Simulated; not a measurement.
# The molybdenum atom (septet): density functionals in def2-QZVPP

Aim: run the molybdenum atom (septet) with a set of functionals in one basis and compare levels, spin and time.

The runs use an electronic-structure code, Gaussian basis; def2-QZVPP, all electrons in the functionals, frozen cores in the correlation of double hybrids and RPA.

Plan: SPW92, PBE, BLYP, revPBE, r2SCAN, B97M-V, PBE0, B3LYP, r2SCANh, r2SCAN0, BHLYP, CAM-B3LYP, wB97X-V, wB97M-V, HSE06, B2PLYP, PBE-QIDH.

## 1. The atom

A free atom, in its lowest state of this spin that the program finds. No spin-orbit coupling is included. Elements past krypton take def2 core potentials.

1 atom, charge 0, spin multiplicity 7.

No dispersion term is added; B97M-V, wB97X-V, wB97M-V hold VV10 nonlocal correlation. B3LYP takes the VWN-RPA correlation. HSE06 is the plane-wave form.

## 2. SPW92 (unrestricted)

Contents of in.yaml:

```yaml
crystal:
  periodic: [false, false, false]
  atoms:
    - {symbol: Mo, position_ang: [0.000000, 0.000000, 0.000000]}
basis:
  gaussian: {orbitals: "def2-QZVPP.json"}
magnetization: {spin_polarized: true, initial_magnetization: 6}
hamiltonian: {xc: {name: SPW92}}
```

On the command line:

```sh
dft run in.yaml --threads 1 --pin off --events-out ev --progress --plain --max-ram 2611MiB
```

Log:

```text
Functional definition: SPW92
  name "SPW92"
  cite "Dirac, Proc. Camb. Phil. Soc. 26, 376 (1930) doi:10.1017/S0305004100016108"
  cite "Slater, Phys. Rev. 81, 385 (1951) doi:10.1103/PhysRev.81.385"
  cite "Perdew & Wang, Phys. Rev. B 45, 13244 (1992) doi:10.1103/PhysRevB.45.13244"
  exchange = slater_x
  correlation = pw_c
384 factors; their error is unknown
mean field evaluation 1: about -1847.1208 eV, gradient 1.9e1 eV
mean field evaluation 2: about -1844.3814 eV, gradient 3.1e1 eV
mean field evaluation 4: about -1848.8917 eV, gradient 2.9e-1 eV
mean field evaluation 8: about -1848.8918 eV, gradient 4.7e-5 eV
mean field -1848.89183978 eV, -67.9455218881 hartree, gradient 4.7e-5 eV, S^2 12.000100; 0 other end points of the search recorded, 0 dependent functions left out
reference -1848.89186981 eV, -67.9455229916 hartree; 10, 4 occupied and 71, 77 virtual orbitals, 384 factors
Total energy: -1848.89186981 eV, -67.9455229916 hartree
```

Run time: 1.1 s. Hardware: 1 thread of Intel Xeon, shared host.

From the report: ⟨S²⟩ of the determinant 12.000 (pure septet: 12.00).

## 3. PBE (unrestricted)

Edit in.yaml of step 2 so:

```diff
@@ -7,2 +7,3 @@
 magnetization: {spin_polarized: true, initial_magnetization: 6}
-hamiltonian: {xc: {name: SPW92}}
+hamiltonian: {xc: {name: PBE}}
+output: {orbitals: {seedname: orbitals}}
```

Same command.

Log:

```text
Functional definition: PBE
  name "PBE"
  cite "Perdew, Burke & Ernzerhof, Phys. Rev. Lett. 77, 3865 (1996) doi:10.1103/PhysRevLett.77.3865"
  parent pbe
  parameter kappa = 0.804
  parameter beta = 0.06672455060314922
  exchange = pbe_x(kappa = kappa, mu = beta*pi^2/3)
  correlation = pbe_c(beta = beta)
384 factors; their error is unknown
mean field evaluation 1: about -1851.7886 eV, gradient 2.1e1 eV
mean field evaluation 2: about -1848.4003 eV, gradient 3.4e1 eV
mean field evaluation 4: about -1853.8256 eV, gradient 3.1e-1 eV
mean field evaluation 8: about -1853.8258 eV, gradient 4.8e-5 eV
mean field -1853.82575716 eV, -68.1268400075 hartree, gradient 1.7e-6 eV, S^2 12.000313; 0 other end points of the search recorded, 0 dependent functions left out
reference -1853.82579640 eV, -68.1268414493 hartree; 10, 4 occupied and 71, 77 virtual orbitals, 384 factors
Total energy: -1853.82579640 eV, -68.1268414493 hartree
```

It took 1.7 s on 1 thread of Intel Xeon, shared host.

From the report: ⟨S²⟩ of the determinant 12.000 (pure septet: 12.00).

## 4. BLYP (unrestricted)

Edit in.yaml of step 3 so:

```diff
@@ -7,3 +7,2 @@
 magnetization: {spin_polarized: true, initial_magnetization: 6}
-hamiltonian: {xc: {name: PBE}}
-output: {orbitals: {seedname: orbitals}}
+hamiltonian: {xc: {name: BLYP}}
```

Same command.

Log:

```text
Functional definition: BLYP
  name "BLYP"
  cite "Becke, Phys. Rev. A 38, 3098 (1988) doi:10.1103/PhysRevA.38.3098"
  cite "Lee, Yang & Parr, Phys. Rev. B 37, 785 (1988) doi:10.1103/PhysRevB.37.785"
  parameter beta = 0.0042
  parameter a = 0.04918
  parameter b = 0.132
  parameter c = 0.2533
  parameter d = 0.349
  exchange = b88_x(beta = beta)
  correlation = lyp_c(a = a, b = b, c = c, d = d)
384 factors; their error is unknown
mean field evaluation 1: about -1850.1011 eV, gradient 2.2e1 eV
mean field evaluation 2: about -1846.0370 eV, gradient 3.6e1 eV
mean field evaluation 4: about -1852.2723 eV, gradient 3.9e-1 eV
mean field evaluation 8: about -1852.2727 eV, gradient 8.6e-4 eV
mean field -1852.27271871 eV, -68.0697668972 hartree, gradient 4.5e-5 eV, S^2 12.000045; 0 other end points of the search recorded, 0 dependent functions left out
reference -1852.27296030 eV, -68.0697757752 hartree; 10, 4 occupied and 71, 77 virtual orbitals, 384 factors
Total energy: -1852.27296030 eV, -68.0697757752 hartree
```

Wall time 1.6 s (1 thread of Intel Xeon, shared host).

From the report: ⟨S²⟩ of the determinant 12.000 (pure septet: 12.00).

## 5. revPBE (unrestricted)

Edit in.yaml of step 4 so:

```diff
@@ -7,2 +7,2 @@
 magnetization: {spin_polarized: true, initial_magnetization: 6}
-hamiltonian: {xc: {name: BLYP}}
+hamiltonian: {xc: {name: revPBE}}
```

Same command.

Log:

```text
Functional definition: revPBE
  name "revPBE"
  cite "Zhang & Yang, Phys. Rev. Lett. 80, 890 (1998) doi:10.1103/PhysRevLett.80.890"
  cite "Perdew, Burke & Ernzerhof, Phys. Rev. Lett. 77, 3865 (1996) doi:10.1103/PhysRevLett.77.3865"
  parameter kappa = 1.245
  parameter beta = 0.06672455060314922
  exchange = pbe_x(kappa = kappa, mu = beta*pi^2/3)
  correlation = pbe_c(beta = beta)
384 factors; their error is unknown
mean field evaluation 1: about -1852.8515 eV, gradient 2.1e1 eV
mean field evaluation 2: about -1849.4695 eV, gradient 3.4e1 eV
mean field evaluation 4: about -1854.9161 eV, gradient 3.1e-1 eV
mean field evaluation 8: about -1854.9162 eV, gradient 5.1e-5 eV
mean field -1854.91623236 eV, -68.1669142319 hartree, gradient 4.4e-5 eV, S^2 12.000410; 0 other end points of the search recorded, 0 dependent functions left out
reference -1854.91628115 eV, -68.1669160249 hartree; 10, 4 occupied and 71, 77 virtual orbitals, 384 factors
Total energy: -1854.91628115 eV, -68.1669160249 hartree
```

Wall time 1.5 s (1 thread of Intel Xeon, shared host).

From the report: ⟨S²⟩ of the determinant 12.000 (pure septet: 12.00).

## 6. r2SCAN (unrestricted)

Edit in.yaml of step 5 so:

```diff
@@ -7,2 +7,2 @@
 magnetization: {spin_polarized: true, initial_magnetization: 6}
-hamiltonian: {xc: {name: revPBE}}
+hamiltonian: {xc: {name: r2SCAN}}
```

Same command.

Log:

```text
Functional definition: r2SCAN
  name "r2SCAN"
  cite "Furness, Kaplan, Ning, Perdew & Sun, J. Phys. Chem. Lett. 11, 8208 (2020) doi:10.1021/acs.jpclett.0c02405"
  cite "Furness, Kaplan, Ning, Perdew & Sun, J. Phys. Chem. Lett. 11, 9248 (2020) doi:10.1021/acs.jpclett.0c03077"
  parent r2scan
  parameter k0 = 0.174
  parameter k1 = 0.065
  parameter a1 = 4.9479
  exchange = r2scan_x(k0 = k0, k1 = k1, a1 = a1)
  correlation = r2scan_c
384 factors; their error is unknown
mean field evaluation 1: about -1852.7772 eV, gradient 2.1e1 eV
mean field evaluation 2: about -1851.4808 eV, gradient 2.7e1 eV
mean field evaluation 4: about -1854.5991 eV, gradient 2.1e-1 eV
mean field evaluation 8: about -1854.5988 eV, gradient 7.6e-4 eV
mean field -1854.59879500 eV, -68.1552486239 hartree, gradient 6.6e-6 eV, S^2 12.000939; 0 other end points of the search recorded, 0 dependent functions left out
reference -1854.59881324 eV, -68.1552492945 hartree; 10, 4 occupied and 71, 77 virtual orbitals, 384 factors
Total energy: -1854.59881324 eV, -68.1552492945 hartree
```

Run time: 2.3 s. Hardware: 1 thread of Intel Xeon, shared host.

From the report: ⟨S²⟩ of the determinant 12.001 (pure septet: 12.00).

## 7. B97M-V (unrestricted)

Edit in.yaml of step 6 so:

```diff
@@ -7,2 +7,2 @@
 magnetization: {spin_polarized: true, initial_magnetization: 6}
-hamiltonian: {xc: {name: r2SCAN}}
+hamiltonian: {xc: {name: B97M-V}}
```

Same command.

Log, cut to the lines that bear on the results:

```text
Functional definition: B97M-V
  name "B97M-V"
  cite "Mardirossian & Head-Gordon, J. Chem. Phys. 142, 074111 (2015) doi:10.1063/1.4907719"
  cite "Becke, J. Chem. Phys. 107, 8554 (1997) doi:10.1063/1.475007"
  cite "Vydrov & Van Voorhis, J. Chem. Phys. 133, 244103 (2010) doi:10.1063/1.3521275"
  # Of w^i u^j: cxij and so on, Table III.
[...]
  gx(w, u) = cx00 + cx01*u + cx02*u^2 + (cx10 + cx11*u)*w
  gss(w, u) = css00 + css02*u^2 + css10*w + (css32*w^3 + css42*w^4)*u^2
  gos(w, u) = cos00 + cos01*u + cos03*u^3 + cos10*w + cos32*w^3*u^2
[...]
      + integral(e_c_pw_mod_opposite_spin*gos(b97_w_opposite, b97_u_opposite)) + vv10(b, c)
384 factors; their error is unknown
[...]
mean field -1853.76102013 eV, -68.1244609653 hartree, gradient 7.0e-5 eV, S^2 12.000330; 0 other end points of the search recorded, 0 dependent functions left out
reference -1853.76107324 eV, -68.1244629171 hartree; 10, 4 occupied and 71, 77 virtual orbitals, 384 factors
Total energy: -1853.76107324 eV, -68.1244629171 hartree
```

Wall time 4 s (1 thread of Intel Xeon, shared host).

From the report: ⟨S²⟩ of the determinant 12.000 (pure septet: 12.00).

## 8. PBE0 (unrestricted)

Edit in.yaml of step 7 so:

```diff
@@ -7,2 +7,3 @@
 magnetization: {spin_polarized: true, initial_magnetization: 6}
-hamiltonian: {xc: {name: B97M-V}}
+hamiltonian: {xc: {name: PBE0}}
+output: {orbitals: {seedname: orbitals}}
```

The command is unchanged.

Log:

```text
Functional definition: PBE0
  name "PBE0"
  cite "Adamo & Barone, J. Chem. Phys. 110, 6158 (1999) doi:10.1063/1.478522"
  cite "Perdew, Burke & Ernzerhof, Phys. Rev. Lett. 77, 3865 (1996) doi:10.1103/PhysRevLett.77.3865"
  parent pbe
  parameter a = 0.25
  parameter kappa = 0.804
  parameter beta = 0.06672455060314922
  exchange = (1 - a)*pbe_x(kappa = kappa, mu = beta*pi^2/3) + a*exact_x
  correlation = pbe_c(beta = beta)
446 factors; their error is unknown
mean field evaluation 1: about -1851.7540 eV, gradient 1.9e1 eV
mean field evaluation 2: about -1851.5956 eV, gradient 2.0e1 eV
mean field evaluation 4: about -1853.2424 eV, gradient 6.6e-2 eV
mean field evaluation 8: about -1853.2684 eV, gradient 1.2e-3 eV
mean field -1853.26838363 eV, -68.1063569081 hartree, gradient 3.4e-5 eV, S^2 12.000629; 0 other end points of the search recorded, 0 dependent functions left out
reference -1853.26841296 eV, -68.1063579857 hartree; 10, 4 occupied and 71, 77 virtual orbitals, 446 factors
Total energy: -1853.26841296 eV, -68.1063579857 hartree
```

Run time: 1.3 s. Hardware: 1 thread of Intel Xeon, shared host.

From the report: ⟨S²⟩ of the determinant 12.001 (pure septet: 12.00).

## 9. B3LYP (unrestricted)

Edit in.yaml of step 8 so:

```diff
@@ -7,3 +7,2 @@
 magnetization: {spin_polarized: true, initial_magnetization: 6}
-hamiltonian: {xc: {name: PBE0}}
-output: {orbitals: {seedname: orbitals}}
+hamiltonian: {xc: {name: B3LYP}}
```

Same command.

Log:

```text
Functional definition: B3LYP
  name "B3LYP"
  cite "Stephens, Devlin, Chabalowski & Frisch, J. Phys. Chem. 98, 11623 (1994) doi:10.1021/j100096a001"
  cite "Becke, Phys. Rev. A 38, 3098 (1988) doi:10.1103/PhysRevA.38.3098"
  cite "Lee, Yang & Parr, Phys. Rev. B 37, 785 (1988) doi:10.1103/PhysRevB.37.785"
  cite "Vosko, Wilk & Nusair, Can. J. Phys. 58, 1200 (1980) doi:10.1139/p80-159"
  parameter a0 = 0.2
  parameter ax = 0.72
  parameter ac = 0.81
  exchange = (1 - a0 - ax)*slater_x + ax*b88_x + a0*exact_x
  correlation = (1 - ac)*vwn_rpa_c + ac*lyp_c
407 factors; their error is unknown
mean field evaluation 1: about -1852.0995 eV, gradient 2.0e1 eV
mean field evaluation 2: about -1851.4396 eV, gradient 2.3e1 eV
mean field evaluation 4: about -1853.7743 eV, gradient 1.1e-1 eV
mean field evaluation 8: about -1853.7947 eV, gradient 4.7e-4 eV
mean field -1853.79474393 eV, -68.1257002922 hartree, gradient 3.3e-5 eV, S^2 12.000131; 0 other end points of the search recorded, 0 dependent functions left out
reference -1853.79492462 eV, -68.1257069325 hartree; 10, 4 occupied and 71, 77 virtual orbitals, 407 factors
Total energy: -1853.79492462 eV, -68.1257069325 hartree
```

It took 1.8 s on 1 thread of Intel Xeon, shared host.

From the report: ⟨S²⟩ of the determinant 12.000 (pure septet: 12.00).

## 10. r2SCANh (unrestricted)

Edit in.yaml of step 9 so:

```diff
@@ -7,2 +7,2 @@
 magnetization: {spin_polarized: true, initial_magnetization: 6}
-hamiltonian: {xc: {name: B3LYP}}
+hamiltonian: {xc: {name: r2SCANh}}
```

Same command.

Log, cut to the lines that bear on the results:

```text
Functional definition: r2SCANh
  name "r2SCANh"
  cite "Bursch, Neugebauer, Ehlert & Grimme, J. Chem. Phys. 156, 134105 (2022) doi:10.1063/5.0086040"
  cite "Furness, Kaplan, Ning, Perdew & Sun, J. Phys. Chem. Lett. 11, 8208 (2020) doi:10.1021/acs.jpclett.0c02405"
  cite "Furness, Kaplan, Ning, Perdew & Sun, J. Phys. Chem. Lett. 11, 9248 (2020) doi:10.1021/acs.jpclett.0c03077"
  parent r2scan
[...]
384 factors; their error is unknown
[...]
mean field -1854.19851078 eV, -68.1405384502 hartree, gradient 1.3e-5 eV, S^2 12.001041; 0 other end points of the search recorded, 0 dependent functions left out
reference -1854.19852760 eV, -68.1405390684 hartree; 10, 4 occupied and 71, 77 virtual orbitals, 384 factors
Total energy: -1854.19852760 eV, -68.1405390684 hartree
```

It took 2.4 s on 1 thread of Intel Xeon, shared host.

From the report: ⟨S²⟩ of the determinant 12.001 (pure septet: 12.00).

[end of part 1 of 2]
